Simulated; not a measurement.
# GeSb2Te4: a test of stability by relaxation, part 2 of 3

This session takes GeSb2Te4 and sets out to relax the cell, break the symmetry and see whether a relaxation comes back and disturb the structure and relax it again.

DFT LDA, scalar-relativistic, plane waves, PAW.

## 3. Full relaxation

input.yaml reads:

```yaml
crystal:
  lattice:
    - [2.1592890373, 1.246666107, 13.2280394098]
    - [-2.1592890373, 1.246666107, 13.2280394098]
    - [0.0, -2.4933322139, 13.2280394098]
  atoms:
    - { symbol: Ge, position: [0.0, 0.0, 0.0] }
    - { symbol: Sb, position: [0.140589, 0.140589, 0.140589] }
    - { symbol: Sb, position: [0.859411, 0.859411, 0.859411] }
    - { symbol: Te, position: [0.430317, 0.430317, 0.430317] }
    - { symbol: Te, position: [0.569683, 0.569683, 0.569683] }
    - { symbol: Te, position: [0.291028, 0.291028, 0.291028] }
    - { symbol: Te, position: [0.708972, 0.708972, 0.708972] }
basis:
  ecutwfc: 420
kpoints:
  mp_grid: { grid: [12, 12, 12] }
hamiltonian:
  xc: lda
scf:
  occupations: { method: gaussian, width: 0.1 }
output:
  forces: true
  stress: true
  eigenvalues: true
relax:
  adjacent_minimum: "off"
  f_tol: 0.005
  max_steps: 80
  cell: { stress_tol: 0.05 }
```

Command:

```sh
$ dft run input.yaml --threads 2 --pin off --max-ram 5120MiB --backend cpu --events-out ev --progress --plain --runs-dir out
```

Log:

```text
Warning: RAYON_NUM_THREADS=2 ignored (pool sized by the plan → 2); use --threads N
basis.fft_grid_basis auto: the FFT boxes are laid along the combinations [[1, 0, -1], [0, 1, -1], [0, 0, 1]] of the cell's own vectors, 4.319, 4.319 and 13.461 Å long. The dense box has 30×30×90 points. Along the cell's own vectors, as sized, it would have 90×90×90, 9.00 times as many. Of the 12 symmetry operations that the crystal satisfies within crystal.symmetry.tolerance (time reversal apart; of a slab, those that keep its plane) the dense box along the cell's own vectors carries 12, and the one as laid loses 8 of those. basis.fft_grid_basis: typed keeps the cell's own vectors: state it where this run's energies or levels are differenced outside the engine with another run's, or held beside a run that keeps those vectors.
Engine: dft, x86_64-unknown-linux-gnu
Pseudopotentials: kind: paw
Pseudopotential: Ge, paw, valence charge 14, recommended cutoff 420 eV (normal), Ge.paw
Pseudopotential: Sb, paw, valence charge 15, recommended cutoff 420 eV (normal), Sb.paw
Pseudopotential: Te, paw, valence charge 16, recommended cutoff 420 eV (normal), Te.paw
Functional definition: SPW92
  exchange = slater_x
  correlation = pw_c
Crystal: 7 atoms, lattice volume = 213.652 Å³
Basis set: ecut = 420 eV, 4191 PW (Γ), FFT grids on a1−a3, a2−a3, a3
Bands: 65, of which v1, the nominal top of the filled ones, is band 54 counted from 1 (53 counted from 0)
Symmetry: 12 space group operations
Space group: R-3m (ITA 166), of the structure as read, at distance tolerance 6.0e-5 Å
k-points: 189 of 1728
Non-local potential: Ge, projectors of the file, l = 0: 2, l = 1: 2, l = 2: 3, l = 3: 1
Non-local potential: Sb, projectors of the file, l = 0: 2, l = 1: 2, l = 2: 2, l = 3: 2
Non-local potential: Te, projectors of the file, l = 0: 2, l = 1: 2, l = 2: 2, l = 3: 2
PAW form: soft (Blöchl's): semilocal exchange-correlation on the pseudo side does not see the compensation charge
PAW frozen core: Ge, regenerated for the run's functional, and the local potential with it (the file was generated under x = pbe(κ = 0.804, μ = 0.2195149727645171), c = pbe(β = 0.06672455060314922))
PAW frozen core: Sb, regenerated for the run's functional, and the local potential with it (the file was generated under x = pbe(κ = 0.804, μ = 0.2195149727645171), c = pbe(β = 0.06672455060314922))
PAW frozen core: Te, regenerated for the run's functional, and the local potential with it (the file was generated under x = pbe(κ = 0.804, μ = 0.2195149727645171), c = pbe(β = 0.06672455060314922))
PAW one-centre angular grid: Ge, 590 points (default); XC on 64 Gauss nodes
PAW one-centre angular grid: Sb, 590 points (default); XC on 64 Gauss nodes
PAW one-centre angular grid: Te, 590 points (default); XC on 64 Gauss nodes
Initial density: superposition of atomic densities (neutral atoms: chi_scale 0, normalization atom), corrected by the library's trained network
Initial wavefunctions: pseudopotential atomic-orbital guess
Functional: x = slater, c = lda
SCF iter   1: F=—  HF=-44196.066765 eV  |F-HF|=—  |Δ(HF+E_count)|=         —  Δρ=5.63e-3  dr2=1.43e-1  ethr=1.77e-3  ⟨swp⟩=7.9  Hψ=48097  notcnv=0  defer=6
preconditioner: auto → Kerker (q_TF=auto, 2.435 Å⁻¹)  [metal: Δε(μ)=0.013 eV  Ē_g=8.187 eV  σ=0.100 eV  W_gap=0.08  n_scr=58 (ndim 8)  ℏωp=15.7 eV  f_vac=0.009  D(μ)=1.10/eV (n_scr^D=4)]
SCF iter   2: F=—  HF=-44196.045246 eV  |F-HF|=—  |Δ(HF+E_count)|=   2.15e-2  Δρ=3.05e-3  dr2=4.58e-2  ethr=1.32e-4  ⟨swp⟩=1.4  Hψ=14349  notcnv=0  defer=16
SCF iter   3: F=—  HF=-44196.038533 eV  |F-HF|=—  |Δ(HF+E_count)|=   6.71e-3  Δρ=4.95e-4  dr2=3.18e-3  ethr=4.24e-5  ⟨swp⟩=1.8  Hψ=12198  notcnv=0  defer=16
SCF iter   4: F=—  HF=-44196.038095 eV  |F-HF|=—  |Δ(HF+E_count)|=   4.38e-4  Δρ=2.05e-4  dr2=4.97e-4  ethr=2.94e-6  ⟨swp⟩=2.0  Hψ=16239  notcnv=0  defer=16
SCF iter   5: F=—  HF=-44196.038009 eV  |F-HF|=—  |Δ(HF+E_count)|=   8.55e-5  Δρ=1.11e-4  dr2=1.24e-4  ethr=4.60e-7  ⟨swp⟩=2.0  Hψ=15912  notcnv=0  defer=16
SCF iter   6: F=—  HF=-44196.037999 eV  |F-HF|=—  |Δ(HF+E_count)|=   1.02e-5  Δρ=6.38e-5  dr2=4.62e-5  ethr=1.15e-7  ⟨swp⟩=2.0  Hψ=14747  notcnv=0  defer=16
SCF iter   7: F=—  HF=-44196.037896 eV  |F-HF|=—  |Δ(HF+E_count)|=   1.03e-4  Δρ=2.34e-5  dr2=3.85e-6  ethr=4.28e-8  ⟨swp⟩=2.0  Hψ=14246  notcnv=0  defer=17
SCF iter   8: F=—  HF=-44196.037896 eV  |F-HF|=—  |Δ(HF+E_count)|=   5.56e-7  Δρ=9.36e-6  dr2=3.26e-7  ethr=3.56e-9  ⟨swp⟩=2.0  Hψ=16273  notcnv=0  defer=17
SCF iter   9: F=-44196.037896 eV  HF=-44196.037896 eV  |F-HF|=9.65e-9  |Δ(HF+E_count)|=   9.61e-8  Δρ=3.14e-6  dr2=2.19e-8  ethr=9.26e-11  ⟨swp⟩=11.2  Hψ=58177  notcnv=0
SCF 1 converged in 9 iterations: F = -44196.037896 eV  dr2 = 2.19e-8
relax step   1: F+E_penalty+E_count = -44196.03789580 eV  Δ(F+E_penalty+E_count) = +0.000e0 eV  max|allowed force component| = 1.464e-1 eV/Å  Δτ_max = 0.0000 Å  P = -3.659 GPa  Ω = 213.652 Å³  (9 SCF iters, dr2 threshold 1.00e-7 eV, accepted)
Crystal: 7 atoms, lattice volume = 189.372 Å³
Basis set: ecut = 420 eV, 3661 PW (Γ), FFT grids on a1−a3, a2−a3, a3
Initial density: handed on by an earlier stage of this run
Initial wavefunctions: those handed on with the density
iter 1 solved again at ethr=1.22e-4 eV; its pass at ethr=3.10e-3 eV (dr2=1.31e-1 eV) is discarded
SCF iter   1: F=—  HF=-44196.161762 eV  |F-HF|=—  |Δ(HF+E_count)|=         —  Δρ=4.17e-3  dr2=1.31e-1  ethr=1.22e-4  ⟨swp⟩=2.2  Hψ=63217  notcnv=0
preconditioner: auto → Kerker (q_TF=auto, 2.485 Å⁻¹)  [metal: Δε(μ)=0.003 eV  Ē_g=8.786 eV  σ=0.100 eV  W_gap=0.02  n_scr=52 (ndim 8)  ℏωp=16.6 eV  f_vac=0.000  D(μ)=2.00/eV (n_scr^D=4)]
SCF iter   2: F=—  HF=-44196.147109 eV  |F-HF|=—  |Δ(HF+E_count)|=   1.47e-2  Δρ=2.71e-3  dr2=5.54e-2  ethr=1.22e-4  ⟨swp⟩=1.0  Hψ=12285  notcnv=0
SCF iter   3: F=—  HF=-44196.136374 eV  |F-HF|=—  |Δ(HF+E_count)|=   1.07e-2  Δρ=6.85e-4  dr2=1.65e-3  ethr=5.13e-5  ⟨swp⟩=2.0  Hψ=14223  notcnv=0
SCF iter   4: F=—  HF=-44196.136298 eV  |F-HF|=—  |Δ(HF+E_count)|=   7.67e-5  Δρ=3.15e-4  dr2=4.21e-4  ethr=1.53e-6  ⟨swp⟩=2.0  Hψ=16919  notcnv=0
SCF iter   5: F=—  HF=-44196.136130 eV  |F-HF|=—  |Δ(HF+E_count)|=   1.67e-4  Δρ=1.17e-4  dr2=7.78e-5  ethr=3.90e-7  ⟨swp⟩=2.0  Hψ=16742  notcnv=0
SCF iter   6: F=—  HF=-44196.136120 eV  |F-HF|=—  |Δ(HF+E_count)|=   9.96e-6  Δρ=4.76e-5  dr2=1.57e-5  ethr=7.21e-8  ⟨swp⟩=2.0  Hψ=16862  notcnv=0
SCF iter   7: F=—  HF=-44196.136118 eV  |F-HF|=—  |Δ(HF+E_count)|=   2.08e-6  Δρ=1.57e-5  dr2=1.27e-6  ethr=1.46e-8  ⟨swp⟩=2.0  Hψ=13526  notcnv=0
SCF iter   8: F=-44196.136118 eV  HF=-44196.136118 eV  |F-HF|=4.40e-8  |Δ(HF+E_count)|=   9.50e-8  Δρ=5.64e-6  dr2=1.18e-7  ethr=6.48e-10  ⟨swp⟩=7.7  Hψ=49790  notcnv=0
SCF 2 converged in 8 iterations: F = -44196.136118 eV  dr2 = 1.18e-7
relax step   2: F+E_penalty+E_count = -44196.13611816 eV  Δ(F+E_penalty+E_count) = -9.822e-2 eV  max|allowed force component| = 4.356e-1 eV/Å  Δτ_max = 0.0314 Å  P = +3.366 GPa  Ω = 189.372 Å³  energy of the carried Pulay correction = +5.771e-3 eV  (8 SCF iters, dr2 threshold 7.00e-7 eV, accepted)
Crystal: 7 atoms, lattice volume = 199.522 Å³
Basis set: ecut = 420 eV, 3877 PW (Γ), FFT grids on a1−a3, a2−a3, a3
iter 1 solved again at ethr=2.64e-5 eV; its pass at ethr=3.10e-3 eV (dr2=2.85e-2 eV) is discarded
SCF iter   1: F=—  HF=-44196.240514 eV  |F-HF|=—  |Δ(HF+E_count)|=         —  Δρ=1.83e-3  dr2=2.80e-2  ethr=2.64e-5  ⟨swp⟩=2.1  Hψ=62283  notcnv=0
preconditioner: auto → Kerker (q_TF=auto, 2.463 Å⁻¹)  [metal: Δε(μ)=0.010 eV  Ē_g=8.525 eV  σ=0.100 eV  W_gap=0.06  n_scr=52 (ndim 8)  ℏωp=16.2 eV  f_vac=0.007  D(μ)=1.95/eV (n_scr^D=4)]
SCF iter   2: F=—  HF=-44196.237419 eV  |F-HF|=—  |Δ(HF+E_count)|=   3.10e-3  Δρ=1.22e-3  dr2=1.27e-2  ethr=2.59e-5  ⟨swp⟩=1.0  Hψ=12285  notcnv=0
SCF iter   3: F=—  HF=-44196.234999 eV  |F-HF|=—  |Δ(HF+E_count)|=   2.42e-3  Δρ=3.57e-4  dr2=4.95e-4  ethr=1.18e-5  ⟨swp⟩=2.0  Hψ=13711  notcnv=0
SCF iter   4: F=—  HF=-44196.234853 eV  |F-HF|=—  |Δ(HF+E_count)|=   1.45e-4  Δρ=1.77e-4  dr2=1.07e-4  ethr=4.58e-7  ⟨swp⟩=2.0  Hψ=16820  notcnv=0
SCF iter   5: F=—  HF=-44196.234840 eV  |F-HF|=—  |Δ(HF+E_count)|=   1.34e-5  Δρ=5.27e-5  dr2=1.52e-5  ethr=9.92e-8  ⟨swp⟩=2.0  Hψ=16789  notcnv=0
SCF iter   6: F=—  HF=-44196.234839 eV  |F-HF|=—  |Δ(HF+E_count)|=   8.61e-7  Δρ=1.80e-5  dr2=1.69e-6  ethr=1.41e-8  ⟨swp⟩=2.0  Hψ=16854  notcnv=0
SCF iter   7: F=-44196.234839 eV  HF=-44196.234839 eV  |F-HF|=7.96e-8  |Δ(HF+E_count)|=   9.57e-8  Δρ=7.31e-6  dr2=2.17e-7  ethr=6.48e-10  ⟨swp⟩=7.5  Hψ=50060  notcnv=0
SCF 3 converged in 7 iterations: F = -44196.234839 eV  dr2 = 2.17e-7
relax step   3: F+E_penalty+E_count = -44196.23483900 eV  Δ(F+E_penalty+E_count) = -9.872e-2 eV  max|allowed force component| = 7.241e-2 eV/Å  Δτ_max = 0.0218 Å  P = -0.357 GPa  Ω = 199.522 Å³  energy of the carried Pulay correction = +3.276e-3 eV  (7 SCF iters, dr2 threshold 7.00e-7 eV, accepted)
[... 11 lines left out ...]
relax step   4: F+E_penalty+E_count = -44196.23794070 eV  Δ(F+E_penalty+E_count) = -3.102e-3 eV  max|allowed force component| = 4.219e-2 eV/Å  Δτ_max = 0.0100 Å  P = -0.050 GPa  Ω = 198.310 Å³  energy of the carried Pulay correction = +3.567e-3 eV  (6 SCF iters, dr2 threshold 4.31e-7 eV, accepted)
[... 12 lines left out ...]
relax step   5: F+E_penalty+E_count = -44196.23852064 eV  Δ(F+E_penalty+E_count) = -5.799e-4 eV  max|allowed force component| = 8.409e-4 eV/Å  Δτ_max = 0.0087 Å  P = +0.002 GPa  Ω = 197.979 Å³  energy of the carried Pulay correction = +3.647e-3 eV  (7 SCF iters, dr2 threshold 1.11e-7 eV, accepted)
Initial wavefunctions: pseudopotential atomic-orbital guess (no wavefunctions were taken with the density)
iter 1 solved again at ethr=3.74e-7 eV; its pass at ethr=3.10e-3 eV (dr2=4.04e-4 eV) is discarded
SCF iter   1: F=—  HF=-44196.234957 eV  |F-HF|=—  |Δ(HF+E_count)|=         —  Δρ=7.99e-5  dr2=1.86e-6  ethr=3.74e-7  ⟨swp⟩=3.0  Hψ=79348  notcnv=0
preconditioner: auto → Kerker (q_TF=auto, 2.466 Å⁻¹)  [metal: Δε(μ)=0.004 eV  Ē_g=8.560 eV  σ=0.100 eV  W_gap=0.03  n_scr=52 (ndim 8)  ℏωp=16.3 eV  f_vac=0.004  D(μ)=2.11/eV (n_scr^D=4)]
SCF iter   2: F=—  HF=-44196.234879 eV  |F-HF|=—  |Δ(HF+E_count)|=   7.76e-5  Δρ=4.33e-5  dr2=8.80e-7  ethr=1.72e-9  ⟨swp⟩=2.0  Hψ=22520  notcnv=0
SCF iter   3: F=—  HF=-44196.234879 eV  |F-HF|=—  |Δ(HF+E_count)|=   9.14e-8  Δρ=1.17e-5  dr2=9.49e-8  ethr=8.15e-10  ⟨swp⟩=2.8  Hψ=23658  notcnv=0
SCF iter   4: F=—  HF=-44196.234879 eV  |F-HF|=—  |Δ(HF+E_count)|=   3.06e-8  Δρ=3.03e-6  dr2=1.51e-8  ethr=8.79e-11  ⟨swp⟩=2.1  Hψ=15659  notcnv=0
SCF iter   5: F=—  HF=-44196.234879 eV  |F-HF|=—  |Δ(HF+E_count)|=   6.17e-9  Δρ=7.12e-7  dr2=1.03e-9  ethr=1.40e-11  ⟨swp⟩=2.0  Hψ=16819  notcnv=0
SCF iter   6: F=-44196.234879 eV  HF=-44196.234879 eV  |F-HF|=2.18e-11  |Δ(HF+E_count)|=  2.18e-11  Δρ=1.76e-7  dr2=5.82e-11  ethr=1.00e-12  ⟨swp⟩=4.6  Hψ=54319  notcnv=0
SCF 6 converged in 6 iterations: F = -44196.234879 eV  dr2 = 5.82e-11
relax step   6: F+E_penalty+E_count = -44196.23487916 eV  Δ(F+E_penalty+E_count) = +3.641e-3 eV  max|allowed force component| = 8.514e-4 eV/Å  Δτ_max = 0.0000 Å  P = -0.000 GPa  Ω = 197.979 Å³  stress off target by 1.09e-2 GPa  SCF on the basis re-selected at this cell (its energy is not comparable with the rows above)  (6 SCF iters)
basis re-selected at this cell: Δ(F+E_penalty+E_count) = +3.641e-3 eV, ΔP = -0.002 GPa vs the last step (what re-selecting the basis moved, of the pressure what is left beyond the Pulay correction that the steps carried, after the strain that the cell walked since its last selection, with what the two solves' SCF thresholds leave and, on support functions, any second-order correction that the steps lacked; it is no measure of the basis error at this ecutwfc). This SCF's stress stands 1.09e-2 GPa from its target on what of the cell is left free (relax.cell.stress_tol is 5.00e-2 GPa) and its largest allowed force component is 8.51e-4 eV/Å (relax.f_tol is 5.00e-3 eV/Å): within both
SCF converged after 6 iterations
Free energy (F): -44196.234879 eV
Harris-Foulkes:  -44196.234879 eV  (|F-HF|=2.18e-11)
Internal energy: -44196.224313 eV  (E = F + TS)
E sigma→0 (E₀):  -44196.229596 eV
Entropy (-TS):   -0.010566 eV (-1.509 meV/atom)
Fermi energy:    10.240031 eV
--- Per-component energies (eV) ---
  E_band       = -1426.528188
  E_kinetic    = 1256.971090
  E_local      = -10011.876415  (includes V_loc(G=0)·N_el)
  E_nonlocal   = -69.413879
  E_hartree    = 5453.483319
  E_xc         = -848.858329
  E_vxc        = -682.186848  (∫ρ·V_xc dr)
  E_paw        = -28828.699671  (= ΣΔE_a)
  E_vpaw       = -2826.988209  (= ΣTr[D̂ρ^β])
  E_aug_tail   = -0.000502  (compensation charges beyond the density's cutoff)
  E_ewald      = -11153.570545
  E_core_change = 5.740618  (= ΣΔE_core)
  E_smearing   = -0.010566  (= −TS)
  E_closure    = 0.000000  (closes the sum)
  Σ components = -44196.234879   (vs F -44196.234879, Δ=0.00e0)
--- Forces (eV/Å), atoms counted from 1 ---
  atom   1  Ge     0.00000000     0.00000000     0.00000000
  atom   2  Sb     0.00000000     0.00000000     0.00085139
  atom   3  Sb    -0.00000000    -0.00000000    -0.00085139
  atom   4  Te    -0.00000000    -0.00000000    -0.00049510
  atom   5  Te     0.00000000     0.00000000     0.00049510
  atom   6  Te    -0.00000000     0.00000000     0.00076422
  atom   7  Te     0.00000000    -0.00000000    -0.00076422
  max |Σ_I F_I| component: 3.25e-19 eV/Å
--- Stress (GPa, compression-positive) ---
        0.004881       0.000000       0.000000
        0.000000       0.004881      -0.000000
        0.000000      -0.000000      -0.010917
  P = ⅓ Tr σ = -0.0004 GPa (-0.004 kbar)
--- Band table (eV; the first three rows and the last of 189) ---
  k-point 0: bands = ["-27.2187", "-27.2187", "-27.2124", "-27.2124", "-27.2124", "-27.2124", "-27.1946", "-27.1946", "-27.1945", "-27.1945", "-26.5451", "-26.5448", "-26.5421", "-26.5421", "-26.5406", "-26.5406", "-26.5265", "-26.5265", "-26.5263", "-26.5263", "-19.0307", "-19.0307", "-18.9878", "-18.9814", "-18.9814", "-18.9393", "-18.9377", "-18.9377", "-18.9094", "-18.9094", "-14.4961", "-14.4961", "-14.4890", "-14.4857", "-14.4857", "-3.5272", "-3.0372", "-2.3538", "-0.7656", "0.1418", "3.2507", "3.7354", "7.7785", "7.9468", "7.9468", "8.0124", "8.0124", "8.1254", "8.8314", "8.8314", "9.0052", "9.0052", "9.4724", "10.1544", "10.2675", "10.2675", "11.0380", "11.4673", "11.4673", "11.7079", "12.6826", "12.8935", "12.8935", "14.6354", "14.9119"]
  k-point 1: bands = ["-27.2186", "-27.2186", "-27.2124", "-27.2124", "-27.2124", "-27.2124", "-27.1945", "-27.1945", "-27.1944", "-27.1944", "-26.5450", "-26.5447", "-26.5422", "-26.5422", "-26.5407", "-26.5406", "-26.5265", "-26.5264", "-26.5263", "-26.5262", "-19.0304", "-19.0292", "-18.9870", "-18.9813", "-18.9804", "-18.9399", "-18.9382", "-18.9378", "-18.9114", "-18.9094", "-14.4964", "-14.4961", "-14.4889", "-14.4857", "-14.4856", "-3.4617", "-2.9807", "-2.2891", "-0.7391", "0.1762", "3.1515", "3.6549", "7.2671", "7.4125", "7.4737", "7.6902", "7.9273", "8.2162", "8.5627", "8.8669", "9.1008", "9.3331", "9.3935", "10.1074", "10.2280", "10.4576", "10.9205", "11.8270", "12.0484", "12.2927", "12.6378", "12.8646", "12.8795", "14.4385", "14.7061"]
  k-point 2: bands = ["-27.2184", "-27.2184", "-27.2125", "-27.2125", "-27.2124", "-27.2124", "-27.1945", "-27.1945", "-27.1940", "-27.1940", "-26.5449", "-26.5447", "-26.5423", "-26.5422", "-26.5410", "-26.5406", "-26.5265", "-26.5263", "-26.5260", "-26.5258", "-19.0298", "-19.0248", "-18.9856", "-18.9800", "-18.9775", "-18.9418", "-18.9397", "-18.9377", "-18.9171", "-18.9096", "-14.4971", "-14.4959", "-14.4886", "-14.4858", "-14.4853", "-3.2681", "-2.8140", "-2.1013", "-0.6657", "0.2547", "2.8646", "3.3786", "6.2246", "6.8353", "6.9613", "7.3125", "7.5017", "7.7270", "8.0134", "8.4656", "8.9011", "9.3173", "9.7808", "10.2812", "10.3239", "10.7559", "10.9914", "12.4043", "12.5174", "12.7937", "12.9171", "12.9962", "13.7900", "13.8919", "14.9429"]
  k-point 188: bands = ["-27.2187", "-27.2187", "-27.2124", "-27.2124", "-27.2124", "-27.2124", "-27.1946", "-27.1946", "-27.1945", "-27.1945", "-26.5451", "-26.5448", "-26.5421", "-26.5421", "-26.5406", "-26.5406", "-26.5265", "-26.5265", "-26.5263", "-26.5263", "-19.0307", "-19.0307", "-18.9878", "-18.9814", "-18.9814", "-18.9394", "-18.9377", "-18.9377", "-18.9094", "-18.9094", "-14.4961", "-14.4961", "-14.4890", "-14.4857", "-14.4857", "-3.3811", "-3.3219", "-1.9208", "-1.3713", "0.6962", "2.4883", "4.3989", "7.2499", "7.9544", "7.9544", "8.0088", "8.0088", "8.6367", "8.6978", "8.6978", "9.2681", "9.2681", "9.2754", "9.9752", "9.9752", "10.5190", "10.5657", "11.9611", "11.9611", "12.2350", "12.3091", "12.4734", "12.4734", "14.5761", "15.3053"]
--- Relaxed structure (5 steps of the walk, 5 accepted, 1 SCFs on fresh bases) ---
  F+E_penalty+E_count = -44196.23487916 eV   max|allowed force component| = 8.514e-4 eV/Å   (the final SCF, on the basis selected at the relaxed cell)
  cell:  # Å, volume = 197.9790 Å³
    - [2.10901413222793, 1.217639876982711, 12.849007918826214]
    - [-2.10901413222793, 1.217639876982711, 12.849007918826214]
    - [9.286264422433619e-33, -2.4352797539168543, 12.849007918830814]
  atoms:
    - { symbol: Ge, position: [-3.902972562984282e-21, -3.902972562984141e-21, -3.9029725633788686e-21] }
    - { symbol: Sb, position: [0.14156610361790453, 0.14156610361790453, 0.14156610361790453] }
    - { symbol: Sb, position: [0.8584338963820953, 0.8584338963820953, 0.8584338963820954] }
    - { symbol: Te, position: [0.4295074206031357, 0.4295074206031357, 0.4295074206031357] }
    - { symbol: Te, position: [0.5704925793968645, 0.5704925793968645, 0.5704925793968645] }
    - { symbol: Te, position: [0.2919297644546742, 0.2919297644546742, 0.2919297644546742] }
    - { symbol: Te, position: [0.708070235545326, 0.708070235545326, 0.7080702355453259] }
```

It took 3.8 min on 2 threads of Intel Xeon 6975P-C (Granite Rapids), shared host; peak memory 1.8 GiB.

Relaxation path:

| step | E - E(step 1) (eV/cell) | largest force component (eV/Å) | pressure (GPa) | volume (Å³) |
| --- | --- | --- | --- | --- |
| 1 | 0.0000 | 0.1464 | -3.66 | 213.65 |
| 2 | -0.0982 | 0.4356 | 3.37 | 189.37 |
| 3 | -0.1969 | 0.0724 | -0.36 | 199.52 |
| 4 | -0.2000 | 0.0422 | -0.05 | 198.31 |
| 5 | -0.2006 | 0.0008 | 0.00 | 197.98 |
| 6 | -0.1970 | 0.0009 | 0.00 | 197.98 |

Step 1 is the start. Step 6 repeats the geometry before it on a plane-wave basis chosen anew for that cell, so its energy need not be comparable with the rows above.

Lengths and angles in the start's conventional setting:

|  | before | after | change |
| --- | --- | --- | --- |
| a (Å) | 4.319 | 4.218 | -2.3 % |
| b (Å) | 4.319 | 4.218 | -2.3 % |
| c (Å) | 39.684 | 38.547 | -2.9 % |
| volume (Å³/atom) | 30.52 | 28.28 | -7.3 % |
| shortest distance (Å) | 3.006 | 2.912 | -3.1 % |
| space group (0.01 Å) | R-3m | R-3m | same |

Forces and stress were held to the start's 12 operations: a distortion of lower symmetry was not tested.

(Continued in part 3 of 3.)
